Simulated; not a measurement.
# B: what a guessed cell relaxes into, part 2 of 3

The task: take a trial cell of B to zero force and stress.

DFT PBE, scalar-relativistic, plane waves, PAW. Earlier steps stand in the parts before.

## Step 3: Coarse relaxation

Contents of input.yaml:

```yaml
crystal:
  lattice:
    - [2.72388975, 0.0, 0.0]
    - [0.20170158, 3.26566863, 0.0]
    - [0.78069854, 1.32036616, 3.7739396]
  atoms:
    - { symbol: B, position: [0.87162602, 0.98031902, 0.754372] }
    - { symbol: B, position: [0.12837398, 0.01968098, 0.245628] }
    - { symbol: B, position: [0.280509, 0.28176799, 0.81849903] }
    - { symbol: B, position: [0.79352897, 0.52226698, 0.67176199] }
    - { symbol: B, position: [0.20647103, 0.47773302, 0.32823801] }
    - { symbol: B, position: [0.719491, 0.71823201, 0.18150097] }
basis:
  ecutwfc: 420
kpoints:
  mp_grid: { grid: [6, 6, 4] }
hamiltonian:
  xc: pbe
scf:
  occupations: { method: gaussian, width: 0.1 }
  lower_state_search: "off"
output:
  forces: true
  stress: true
  eigenvalues: true
relax:
  adjacent_minimum: "off"
  f_tol: 0.04
  max_steps: 70
  cell: { stress_tol: 0.4 }
```

Launch:

```bash
dft run input.yaml --threads 1 --pin off --max-ram 2560MiB --backend cpu --events-out ev --progress --plain --runs-dir out
```

What it wrote:

```text
Warning: RAYON_NUM_THREADS=1 ignored (pool sized by the plan → 1); use --threads N
Engine: dft, aarch64-unknown-linux-gnu
Pseudopotentials: kind: paw
Pseudopotential: B, paw, valence charge 3, recommended cutoff 420 eV (normal), B.paw
Functional definition: PBE
  parameter kappa = 0.804
  parameter beta = 0.06672455060314922
  exchange = pbe_x(kappa = kappa, mu = beta*pi^2/3)
  correlation = pbe_c(beta = beta)
Crystal: 6 atoms, lattice volume = 33.570 Å³
Basis set: ecut = 420 eV, 663 PW (Γ), exchange–correlation on 40×48×60 points (8 copies of the dense FFT grid, shifted against one another)
Bands: 15, of which v1, the nominal top of the filled ones, is band 9 counted from 1 (8 counted from 0)
Symmetry: 2 space group operations
Space group: P-1 (ITA 2), of the structure as read, at distance tolerance 3.2e-5 Å
k-points: 76 of 144
Non-local potential: B, projectors of the file, l = 0: 2, l = 1: 2, l = 2: 1
PAW form: soft (Blöchl's): semilocal exchange-correlation on the pseudo side does not see the compensation charge
PAW one-centre angular grid: B, 110 points (default); XC on 64 Gauss nodes
Initial density: superposition of atomic densities (neutral atoms: chi_scale 0, normalization atom), corrected by the library's trained network
Initial wavefunctions: pseudopotential atomic-orbital guess
Functional: x = pbe(κ = 0.804, μ = 0.2195149727645171), c = pbe(β = 0.06672455060314922)
SCF iter   1: F=—  HF=-928.787929 eV  |F-HF|=—  |Δ(HF+E_count)|=         —  Δρ=1.32e-2  dr2=4.38e-2  ethr=1.77e-3  ⟨swp⟩=5.7  Hψ=6734  notcnv=0
preconditioner: auto → none  [metal: Δε(μ)=0.036 eV  Ē_g=13.068 eV  σ=0.100 eV  W_gap=0.20  n_scr=8 (ndim 8)  ℏωp=27.2 eV  f_vac=0.000  D(μ)=1.24/eV (n_scr^D=8)  sad-step TF]
SCF iter   2: F=—  HF=-928.779236 eV  |F-HF|=—  |Δ(HF+E_count)|=   8.69e-3  Δρ=7.74e-3  dr2=1.54e-2  ethr=2.43e-4  ⟨swp⟩=1.0  Hψ=1748  notcnv=0  defer=5
SCF iter   3: F=—  HF=-928.774163 eV  |F-HF|=—  |Δ(HF+E_count)|=   5.07e-3  Δρ=3.76e-4  dr2=2.70e-5  ethr=8.58e-5  ⟨swp⟩=2.8  Hψ=1738  notcnv=0  defer=5
SCF iter   4: F=—  HF=-928.774165 eV  |F-HF|=—  |Δ(HF+E_count)|=   2.27e-6  Δρ=1.16e-4  dr2=7.27e-6  ethr=1.50e-7  ⟨swp⟩=2.0  Hψ=1617  notcnv=0  defer=5
SCF iter   5: F=—  HF=-928.774163 eV  |F-HF|=—  |Δ(HF+E_count)|=   2.63e-6  Δρ=2.18e-5  dr2=2.34e-7  ethr=4.04e-8  ⟨swp⟩=2.0  Hψ=1561  notcnv=0  defer=5
SCF iter   6: F=-928.774163 eV  HF=-928.774163 eV  |F-HF|=1.28e-8  |Δ(HF+E_count)|=   4.74e-8  Δρ=6.65e-6  dr2=1.98e-8  ethr=5.56e-10  ⟨swp⟩=8.8  Hψ=5296  notcnv=0
SCF 1 converged in 6 iterations: F = -928.774163 eV  dr2 = 1.98e-8
relax step   1: F+E_penalty+E_count = -928.77416255 eV  Δ(F+E_penalty+E_count) = +0.000e0 eV  max|allowed force component| = 3.152e0 eV/Å  Δτ_max = 0.0000 Å  P = +79.303 GPa  Ω = 33.570 Å³  (6 SCF iters, dr2 threshold 1.00e-7 eV, accepted)
Crystal: 6 atoms, lattice volume = 37.156 Å³
Basis set: ecut = 420 eV, 725 PW (Γ), exchange–correlation on 40×48×60 points (8 copies of the dense FFT grid, shifted against one another)
Initial density: handed on by an earlier stage of this run
Initial wavefunctions: those handed on with the density
iter 1 solved again at ethr=1.19e-3 eV; its pass at ethr=3.10e-3 eV (dr2=2.13e-1 eV) is discarded
SCF iter   1: F=—  HF=-930.425053 eV  |F-HF|=—  |Δ(HF+E_count)|=         —  Δρ=2.14e-2  dr2=2.13e-1  ethr=1.19e-3  ⟨swp⟩=1.1  Hψ=8123  notcnv=0
preconditioner: auto → none  [metal: Δε(μ)=0.051 eV  Ē_g=12.263 eV  σ=0.100 eV  W_gap=0.28  n_scr=8 (ndim 8)  ℏωp=25.8 eV  f_vac=0.000  D(μ)=1.24/eV (n_scr^D=8)]
SCF iter   2: F=—  HF=-930.361990 eV  |F-HF|=—  |Δ(HF+E_count)|=   6.31e-2  Δρ=7.24e-3  dr2=1.78e-2  ethr=1.18e-3  ⟨swp⟩=2.7  Hψ=2122  notcnv=0
SCF iter   3: F=—  HF=-930.358171 eV  |F-HF|=—  |Δ(HF+E_count)|=   3.82e-3  Δρ=2.70e-3  dr2=2.45e-3  ethr=9.91e-5  ⟨swp⟩=2.7  Hψ=1810  notcnv=0
SCF iter   4: F=—  HF=-930.357789 eV  |F-HF|=—  |Δ(HF+E_count)|=   3.81e-4  Δρ=5.16e-4  dr2=5.99e-5  ethr=1.36e-5  ⟨swp⟩=2.8  Hψ=1766  notcnv=0
SCF iter   5: F=—  HF=-930.357807 eV  |F-HF|=—  |Δ(HF+E_count)|=   1.81e-5  Δρ=1.47e-4  dr2=3.28e-6  ethr=3.33e-7  ⟨swp⟩=2.3  Hψ=1816  notcnv=0
SCF iter   6: F=-930.357809 eV  HF=-930.357809 eV  |F-HF|=1.36e-8  |Δ(HF+E_count)|=   1.85e-6  Δρ=1.59e-5  dr2=5.94e-8  ethr=3.33e-9  ⟨swp⟩=6.0  Hψ=5957  notcnv=0
SCF 2 converged in 6 iterations: F = -930.357809 eV  dr2 = 5.94e-8
relax step   2: F+E_penalty+E_count = -930.35780908 eV  Δ(F+E_penalty+E_count) = -1.584e0 eV  max|allowed force component| = 2.262e0 eV/Å  Δτ_max = 0.0401 Å  P = +35.623 GPa  Ω = 37.156 Å³  energy of the carried Pulay correction = -1.048e-2 eV  (6 SCF iters, dr2 threshold 6.00e-7 eV, accepted)
Crystal: 6 atoms, lattice volume = 39.561 Å³
Basis set: ecut = 420 eV, 785 PW (Γ), exchange–correlation on 40×48×60 points (8 copies of the dense FFT grid, shifted against one another)
iter 1 solved again at ethr=1.11e-3 eV; its pass at ethr=3.10e-3 eV (dr2=1.99e-1 eV) is discarded
SCF iter   1: F=—  HF=-931.286312 eV  |F-HF|=—  |Δ(HF+E_count)|=         —  Δρ=2.30e-2  dr2=2.01e-1  ethr=1.11e-3  ⟨swp⟩=1.1  Hψ=8348  notcnv=0
preconditioner: auto → none  [metal: Δε(μ)=0.045 eV  Ē_g=11.833 eV  σ=0.100 eV  W_gap=0.24  n_scr=8 (ndim 8)  ℏωp=25.0 eV  f_vac=0.000  D(μ)=1.14/eV (n_scr^D=8)]
SCF iter   2: F=—  HF=-931.224725 eV  |F-HF|=—  |Δ(HF+E_count)|=   6.16e-2  Δρ=8.23e-3  dr2=1.61e-2  ethr=1.11e-3  ⟨swp⟩=3.0  Hψ=2210  notcnv=0
SCF iter   3: F=—  HF=-931.222441 eV  |F-HF|=—  |Δ(HF+E_count)|=   2.28e-3  Δρ=2.70e-3  dr2=1.68e-3  ethr=8.94e-5  ⟨swp⟩=2.3  Hψ=1816  notcnv=0
SCF iter   4: F=—  HF=-931.222353 eV  |F-HF|=—  |Δ(HF+E_count)|=   8.79e-5  Δρ=6.54e-4  dr2=1.06e-4  ethr=9.34e-6  ⟨swp⟩=2.8  Hψ=1684  notcnv=0
SCF iter   5: F=—  HF=-931.222365 eV  |F-HF|=—  |Δ(HF+E_count)|=   1.19e-5  Δρ=1.48e-4  dr2=3.78e-6  ethr=5.90e-7  ⟨swp⟩=2.5  Hψ=1669  notcnv=0
SCF iter   6: F=-931.222367 eV  HF=-931.222367 eV  |F-HF|=4.26e-8  |Δ(HF+E_count)|=   1.44e-6  Δρ=2.10e-5  dr2=7.26e-8  ethr=3.33e-9  ⟨swp⟩=6.2  Hψ=5933  notcnv=0
SCF 3 converged in 6 iterations: F = -931.222367 eV  dr2 = 7.26e-8
relax step   3: F+E_penalty+E_count = -931.22236669 eV  Δ(F+E_penalty+E_count) = -8.646e-1 eV  max|allowed force component| = 9.895e-1 eV/Å  Δτ_max = 0.1076 Å  P = +15.724 GPa  Ω = 39.561 Å³  energy of the carried Pulay correction = -1.693e-2 eV  (6 SCF iters, dr2 threshold 6.00e-7 eV, accepted)
[... from here on, the SCF cycles and remarks between the steps are left out ...]
relax step   4: F+E_penalty+E_count = -931.94320541 eV  Δ(F+E_penalty+E_count) = -7.208e-1 eV  max|allowed force component| = 1.171e0 eV/Å  Δτ_max = 0.1467 Å  P = +3.622 GPa  Ω = 41.590 Å³  energy of the carried Pulay correction = -2.206e-2 eV  (6 SCF iters, dr2 threshold 6.00e-7 eV, accepted)
relax step   5: F+E_penalty+E_count = -932.31045970 eV  Δ(F+E_penalty+E_count) = -3.673e-1 eV  max|allowed force component| = 1.165e0 eV/Å  Δτ_max = 0.1120 Å  P = -2.437 GPa  Ω = 42.720 Å³  energy of the carried Pulay correction = -2.479e-2 eV  (6 SCF iters, dr2 threshold 6.00e-7 eV, accepted)
relax step   6: F+E_penalty+E_count = -932.57935205 eV  Δ(F+E_penalty+E_count) = -2.689e-1 eV  max|allowed force component| = 5.690e-1 eV/Å  Δτ_max = 0.1099 Å  P = -5.750 GPa  Ω = 43.575 Å³  energy of the carried Pulay correction = -2.682e-2 eV  (6 SCF iters, dr2 threshold 6.00e-7 eV, accepted)
relax step   7: F+E_penalty+E_count = -932.72324455 eV  Δ(F+E_penalty+E_count) = -1.439e-1 eV  max|allowed force component| = 2.788e-1 eV/Å  Δτ_max = 0.0605 Å  P = -5.473 GPa  Ω = 43.159 Å³  energy of the carried Pulay correction = -2.584e-2 eV  (6 SCF iters, dr2 threshold 6.00e-7 eV, accepted)
relax step   8: F+E_penalty+E_count = -932.95704017 eV  Δ(F+E_penalty+E_count) = -2.338e-1 eV  max|allowed force component| = 6.111e-1 eV/Å  Δτ_max = 0.1467 Å  P = -4.257 GPa  Ω = 41.980 Å³  energy of the carried Pulay correction = -2.301e-2 eV  (6 SCF iters, dr2 threshold 6.00e-7 eV, accepted)
relax step   9: F+E_penalty+E_count = -932.69640220 eV  Δ(F+E_penalty+E_count) = +2.606e-1 eV  max|allowed force component| = 1.840e0 eV/Å  Δτ_max = 0.1749 Å  P = +3.472 GPa  Ω = 40.698 Å³  energy of the carried Pulay correction = -1.984e-2 eV  (6 SCF iters, dr2 threshold 6.00e-7 eV, rejected (line search))
relax step  10: F+E_penalty+E_count = -933.09418711 eV  Δ(F+E_penalty+E_count) = -1.371e-1 eV  max|allowed force component| = 4.155e-1 eV/Å  Δτ_max = 0.0652 Å  P = -3.396 GPa  Ω = 41.725 Å³  energy of the carried Pulay correction = -2.239e-2 eV  (7 SCF iters, accepted)
relax step  11: F+E_penalty+E_count = -933.16545106 eV  Δ(F+E_penalty+E_count) = -7.126e-2 eV  max|allowed force component| = 5.374e-1 eV/Å  Δτ_max = 0.0582 Å  P = +2.157 GPa  Ω = 41.024 Å³  energy of the carried Pulay correction = -2.065e-2 eV  (6 SCF iters, dr2 threshold 6.00e-7 eV, accepted)
relax step  12: F+E_penalty+E_count = -933.21768284 eV  Δ(F+E_penalty+E_count) = -5.223e-2 eV  max|allowed force component| = 5.467e-1 eV/Å  Δτ_max = 0.0448 Å  P = +0.758 GPa  Ω = 41.242 Å³  energy of the carried Pulay correction = -2.120e-2 eV  (6 SCF iters, dr2 threshold 6.00e-7 eV, accepted)
relax step  13: F+E_penalty+E_count = -933.25683423 eV  Δ(F+E_penalty+E_count) = -3.915e-2 eV  max|allowed force component| = 3.762e-1 eV/Å  Δτ_max = 0.0621 Å  P = +0.930 GPa  Ω = 41.000 Å³  energy of the carried Pulay correction = -2.060e-2 eV  (6 SCF iters, dr2 threshold 6.00e-7 eV, accepted)
relax step  14: F+E_penalty+E_count = -933.27519147 eV  Δ(F+E_penalty+E_count) = -1.836e-2 eV  max|allowed force component| = 4.003e-1 eV/Å  Δτ_max = 0.0310 Å  P = +0.483 GPa  Ω = 40.996 Å³  energy of the carried Pulay correction = -2.058e-2 eV  (6 SCF iters, dr2 threshold 6.00e-7 eV, accepted)
relax step  15: F+E_penalty+E_count = -933.26797486 eV  Δ(F+E_penalty+E_count) = +7.217e-3 eV  max|allowed force component| = 2.963e-1 eV/Å  Δτ_max = 0.0811 Å  P = +0.565 GPa  Ω = 41.112 Å³  energy of the carried Pulay correction = -2.087e-2 eV  (6 SCF iters, dr2 threshold 6.00e-7 eV, rejected (line search))
relax step  16: F+E_penalty+E_count = -933.30528492 eV  Δ(F+E_penalty+E_count) = -3.009e-2 eV  max|allowed force component| = 1.677e-1 eV/Å  Δτ_max = 0.0406 Å  P = -0.093 GPa  Ω = 41.119 Å³  energy of the carried Pulay correction = -2.089e-2 eV  (7 SCF iters, accepted)
relax step  17: F+E_penalty+E_count = -933.31026271 eV  Δ(F+E_penalty+E_count) = -4.978e-3 eV  max|allowed force component| = 1.451e-2 eV/Å  Δτ_max = 0.0242 Å  P = -0.018 GPa  Ω = 41.100 Å³  energy of the carried Pulay correction = -2.084e-2 eV  (6 SCF iters, dr2 threshold 6.00e-7 eV, accepted)
relax step  18: F+E_penalty+E_count = -933.41107720 eV  Δ(F+E_penalty+E_count) = -1.008e-1 eV  max|allowed force component| = 2.543e-2 eV/Å  Δτ_max = 0.0000 Å  P = +1.865 GPa  Ω = 41.100 Å³  stress off target by 3.69e0 GPa  SCF on the basis re-selected at this cell (its energy is not comparable with the rows above)  (6 SCF iters)
relax step  19: F+E_penalty+E_count = -933.41364801 eV  Δ(F+E_penalty+E_count) = -2.571e-3 eV  max|allowed force component| = 8.482e-3 eV/Å  Δτ_max = 0.0065 Å  P = +0.481 GPa  Ω = 41.313 Å³  energy of the carried Pulay correction = -5.033e-4 eV  (6 SCF iters, dr2 threshold 6.00e-7 eV, accepted)
relax step  20: F+E_penalty+E_count = -933.41361654 eV  Δ(F+E_penalty+E_count) = +3.147e-5 eV  max|allowed force component| = 2.706e-3 eV/Å  Δτ_max = 0.0022 Å  P = -0.025 GPa  Ω = 41.399 Å³  energy of the carried Pulay correction = -7.096e-4 eV  (6 SCF iters, dr2 threshold 6.00e-7 eV, accepted)
iter 1 solved again at ethr=1.17e-8 eV; its pass at ethr=3.10e-3 eV (dr2=2.11e-6 eV) is discarded
SCF iter   1: F=—  HF=-933.414321 eV  |F-HF|=—  |Δ(HF+E_count)|=         —  Δρ=3.27e-5  dr2=4.11e-8  ethr=1.17e-8  ⟨swp⟩=3.7  Hψ=9607  notcnv=0
preconditioner: auto → none  [metal: Δε(μ)=0.049 eV  Ē_g=11.942 eV  σ=0.100 eV  W_gap=0.27  n_scr=8 (ndim 8)  ℏωp=24.5 eV  f_vac=0.000  D(μ)=1.06/eV (n_scr^D=4)]
SCF iter   2: F=—  HF=-933.414329 eV  |F-HF|=—  |Δ(HF+E_count)|=   7.77e-6  Δρ=1.67e-5  dr2=1.07e-8  ethr=2.29e-10  ⟨swp⟩=2.4  Hψ=1844  notcnv=0
iter 3 did not close the SCF: its close was put off for the readings that it lacked (scf_convergence_deferred on its scf_iter line)
SCF iter   3: F=-933.414329 eV  HF=-933.414329 eV  |F-HF|=5.23e-12  |Δ(HF+E_count)|=   9.37e-8  Δρ=3.00e-7  dr2=2.57e-11  ethr=5.94e-11  ⟨swp⟩=2.0  Hψ=1822  notcnv=0
iter 4 did not close the SCF: its close was put off for the readings that it lacked (scf_convergence_deferred on its scf_iter line)
SCF iter   4: F=-933.414329 eV  HF=-933.414329 eV  |F-HF|=4.77e-12  |Δ(HF+E_count)|=  2.39e-12  Δρ=8.66e-8  dr2=6.03e-12  ethr=1.00e-12  ⟨swp⟩=1.0  Hψ=1141  notcnv=0
iter 5 did not close the SCF: its close was put off for the readings that it lacked (scf_convergence_deferred on its scf_iter line)
SCF iter   5: F=-933.414329 eV  HF=-933.414329 eV  |F-HF|=1.14e-13  |Δ(HF+E_count)|=  1.82e-12  Δρ=2.24e-8  dr2=2.32e-13  ethr=1.00e-12  ⟨swp⟩=1.0  Hψ=1140  notcnv=0
iter 6 did not close the SCF: its close was put off for the readings that it lacked (scf_convergence_deferred on its scf_iter line)
SCF iter   6: F=-933.414329 eV  HF=-933.414329 eV  |F-HF|=1.14e-13  |Δ(HF+E_count)|=    0.00e0  Δρ=8.70e-9  dr2=1.63e-14  ethr=1.00e-12  ⟨swp⟩=1.0  Hψ=1140  notcnv=0
SCF iter   7: F=-933.414329 eV  HF=-933.414329 eV  |F-HF|=0.00e0  |Δ(HF+E_count)|=    0.00e0  Δρ=4.10e-9  dr2=6.14e-15  ethr=1.00e-12  ⟨swp⟩=1.4  Hψ=2909  notcnv=0
SCF 21 converged in 7 iterations: F = -933.414329 eV  dr2 = 6.14e-15
relax step  21: F+E_penalty+E_count = -933.41432915 eV  Δ(F+E_penalty+E_count) = -7.126e-4 eV  max|allowed force component| = 2.709e-3 eV/Å  Δτ_max = 0.0000 Å  P = -0.025 GPa  Ω = 41.399 Å³  stress off target by 6.97e-2 GPa  SCF on the basis re-selected at this cell (its energy is not comparable with the rows above)  (7 SCF iters)
basis re-selected at this cell: Δ(F+E_penalty+E_count) = -7.126e-4 eV, ΔP = -0.000 GPa vs the last step (what re-selecting the basis moved, of the pressure what is left beyond the Pulay correction that the steps carried, after the strain that the cell walked since its last selection, with what the two solves' SCF thresholds leave and, on support functions, any second-order correction that the steps lacked; it is no measure of the basis error at this ecutwfc). This SCF's stress stands 6.97e-2 GPa from its target on what of the cell is left free (relax.cell.stress_tol is 4.00e-1 GPa) and its largest allowed force component is 2.71e-3 eV/Å (relax.f_tol is 4.00e-2 eV/Å): within both
SCF converged after 7 iterations
Free energy (F): -933.414329 eV
Harris-Foulkes:  -933.414329 eV  (|F-HF|=0.00e0)
Internal energy: -933.409044 eV  (E = F + TS)
E sigma→0 (E₀):  -933.411686 eV
Entropy (-TS):   -0.005285 eV (-0.881 meV/atom)
Fermi energy:    10.482404 eV
--- Per-component energies (eV) ---
  E_band       = 59.257095
  E_kinetic    = 297.136577
  E_local      = -114.494988  (includes V_loc(G=0)·N_el)
  E_nonlocal   = 67.993011
  E_hartree    = 27.346738
  E_xc         = -193.689044
  E_vxc        = -230.099613  (∫ρ·V_xc dr)
  E_paw        = -471.564309  (= ΣΔE_a)
  E_vpaw       = -15.971354  (= ΣTr[D̂ρ^β])
  E_aug_tail   = -0.000014  (compensation charges beyond the density's cutoff)
  E_ewald      = -546.137015
  E_smearing   = -0.005285  (= −TS)
  E_closure    = 0.000000  (closes the sum)
  Σ components = -933.414329   (vs F -933.414329, Δ=0.00e0)
--- Forces (eV/Å), atoms counted from 1 ---
  atom   1  B      0.00200290    -0.00135477     0.00131777
  atom   2  B     -0.00200290     0.00135477    -0.00131777
  atom   3  B     -0.00270884     0.00016089    -0.00109358
  atom   4  B     -0.00089350     0.00068586    -0.00093970
  atom   5  B      0.00089350    -0.00068586     0.00093970
  atom   6  B      0.00270884    -0.00016089     0.00109358
  max |Σ_I F_I| component: 2.17e-19 eV/Å
--- Stress (GPa, compression-positive) ---
       -0.040360       0.018037      -0.037305
        0.018036      -0.052633      -0.007407
       -0.037305      -0.007409       0.017787
  P = ⅓ Tr σ = -0.0251 GPa (-0.251 kbar)
--- Band table (eV; the first three rows and the last of 76) ---
  k-point 0: bands = ["-6.1003", "-0.6351", "0.0239", "4.7782", "5.0517", "7.0461", "7.3759", "9.3931", "9.6583", "9.7189", "12.4457", "12.4497", "12.8718", "19.3889", "19.7596"]
  k-point 1: bands = ["-5.7197", "-2.7639", "2.5478", "4.9688", "5.1826", "6.3168", "8.0127", "8.1898", "8.1937", "10.5513", "12.6558", "13.0837", "14.3301", "18.6728", "19.0217"]
  k-point 2: bands = ["-4.5912", "-4.5910", "5.2806", "5.2808", "5.4950", "5.4958", "6.3652", "6.3654", "9.9212", "9.9215", "13.3875", "13.3875", "17.0221", "17.0222", "17.8131"]
  k-point 75: bands = ["-0.8511", "-0.8488", "1.8125", "1.8126", "2.1823", "2.1860", "3.4238", "3.4250", "10.7435", "10.7467", "16.2055", "16.2094", "17.9078", "17.9123", "18.8197"]
--- Relaxed structure (19 steps of the walk, 17 accepted, 2 SCFs on fresh bases) ---
  F+E_penalty+E_count = -933.41432915 eV   max|allowed force component| = 2.709e-3 eV/Å   (the final SCF, on the basis selected at the relaxed cell)
  cell:  # Å, volume = 41.3988 Å³
    - [2.870604538717104, -0.09865754630481412, -0.258481562097218]
    - [0.09428524665288202, 3.337978233985319, -0.22401502467801798]
    - [0.41680060055872553, 1.0875179779251603, 4.207677207080525]
  atoms:
    - { symbol: B, position: [0.7500719154784888, 0.9557199374834029, 0.8507245691594809] }
    - { symbol: B, position: [0.24992808452151105, 0.044280062516597274, 0.14927543084051884] }
    - { symbol: B, position: [0.25015558272536453, 0.25001710456582715, 0.750018860917246] }
    - { symbol: B, position: [0.75018652691615, 0.5443156016508318, 0.6492636838531962] }
    - { symbol: B, position: [0.24981347308384977, 0.4556843983491685, 0.35073631614680384] }
    - { symbol: B, position: [0.7498444172746359, 0.7499828954341733, 0.2499811390827539] }
```

Wall time 60 s (1 thread of Arm Neoverse V1, shared host); peak memory 0.32 GiB.

Relaxation path:

```csv
step,energy from step 1 (eV/cell),largest force component (eV/Å),pressure (GPa),volume (Å³)
1,0.0000,3.1524,79.30,33.57
2,-1.5836,2.2621,35.62,37.16
3,-2.4482,0.9895,15.72,39.56
4,-3.1690,1.1714,3.62,41.59
5,-3.5363,1.1651,-2.44,42.72
6,-3.8052,0.5690,-5.75,43.58
7,-3.9491,0.2788,-5.47,43.16
8,-4.1829,0.6111,-4.26,41.98
9,-3.9222,1.8400,3.47,40.70
10,-4.3200,0.4155,-3.40,41.72
11,-4.3913,0.5374,2.16,41.02
12,-4.4435,0.5467,0.76,41.24
13,-4.4827,0.3762,0.93,41.00
14,-4.5010,0.4003,0.48,41.00
15,-4.4938,0.2963,0.57,41.11
16,-4.5311,0.1677,-0.09,41.12
17,-4.5361,0.0145,-0.02,41.10
18,-4.6369,0.0254,1.87,41.10
19,-4.6395,0.0085,0.48,41.31
20,-4.6395,0.0027,-0.02,41.40
21,-4.6402,0.0027,-0.03,41.40
```

Step 1 is the start. Steps 18, 21 each repeat the geometry before them on a plane-wave basis chosen anew, so the energy can jump there without any move. Steps 9, 15 were tried and not accepted.

|  | before | after | change |
| --- | --- | --- | --- |
| a (Å) | 2.724 | 2.884 | +5.9 % |
| b (Å) | 3.272 | 3.347 | +2.3 % |
| c (Å) | 4.074 | 4.366 | +7.2 % |
| α (°) | 70.41 | 79.24 | +12.5 % |
| β (°) | 78.95 | 89.99 | +14.0 % |
| γ (°) | 86.47 | 90.00 | +4.1 % |
| volume (Å³/atom) | 5.60 | 6.90 | +23.3 % |
| shortest distance (Å) | 1.559 | 1.751 | +12.3 % |
| space group (0.01 Å) | P-1 | C2/m | changed |

[end of part 2 of 3]
